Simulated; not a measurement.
# InGaP2: the cost of one run

Method: DFT PBEsol, scalar-relativistic, plane waves, PAW.

17 further runs of the same task are left out: 17 set aside as unsound or not needed.

## Step 1: Starting point

It takes space group R3m (No. 160, trigonal). The conventional cell has a = 3.999 Å, b = 3.999 Å, c = 19.687 Å, α = 90.00°, β = 90.00°, γ = 120.00°. Around In (site symmetry 3m) lie 4 P at 2.50 to 2.54 Å. Ga (site symmetry 3m) is surrounded by 4 P at 2.35 to 2.42 Å. P (site symmetry 3m) has 1 Ga at 2.35 Å and 3 In at 2.50 Å as nearest neighbours. P (site symmetry 3m) has 3 Ga at 2.42 Å and 1 In at 2.54 Å as nearest neighbours.

Coordinates:

```
CELL_PARAMETERS angstrom
1.99964 1.15449 6.56245
-1.99964 1.15449 6.56245
0.00000 -2.30898 6.56245
ATOMIC_POSITIONS crystal
In 0.50072 0.50072 0.50072
Ga 0.00006 0.00006 0.00006
P 0.11936 0.11936 0.11936
P 0.62986 0.62986 0.62986
```

It goes back to an entry of the Materials Project, which need not be the stable form.

It is the result of an earlier relaxation at this level (volume 22.72 Å³/atom; gap on the mesh: 0.66 eV).

## Step 2: The scan

The energy is mapped over volume and the cell's shape.

First coordinate, volume per atom: 7 values from 19.09 to 26.36 Å³. Second coordinate, c/a of the conventional cell: 7 values from 4.543 to 5.334.

Nothing else is relaxed (fractional coordinates fixed). Energies count from the relaxed crystal. Points are written as (first, second).

## Step 3: Grid point (19.09 Å³, 4.923)

Contents of input.yaml:

```yaml
crystal:
  lattice:
    - [1.8867429114, 1.0893115277, 6.1919450314]
    - [-1.8867429114, 1.0893115277, 6.1919450314]
    - [0.0, -2.1786230557, 6.1919450313]
  atoms:
    - { symbol: In, position: [0.5007151805, 0.5007151805, 0.5007151805] }
    - { symbol: Ga, position: [6.29082e-05, 6.29082e-05, 6.29082e-05] }
    - { symbol: P, position: [0.1193607922, 0.1193607922, 0.1193607922] }
    - { symbol: P, position: [0.6298601191, 0.6298601191, 0.6298601191] }
basis:
  ecutwfc: 420
kpoints:
  mp_grid: { grid: [9, 9, 9] }
hamiltonian:
  xc: pbesol
  pseudopotentials: { kind: paw, paw: { folder: soft_1 } }
scf:
  occupations: { method: gaussian, width: 0.05 }
output:
  forces: true
  stress: true
  eigenvalues: true
```

Run with:

```sh
dft run input.yaml --threads 1 --pin off --max-ram 2048MiB --backend cpu --events-out ev --progress --plain --runs-dir out
```

**Question.** How long does this run take on 1 thread of AMD EPYC 9R45 (Zen 5), shared host, and how much memory does it need?

About 6.4 s, with a peak of 0.5 GiB.
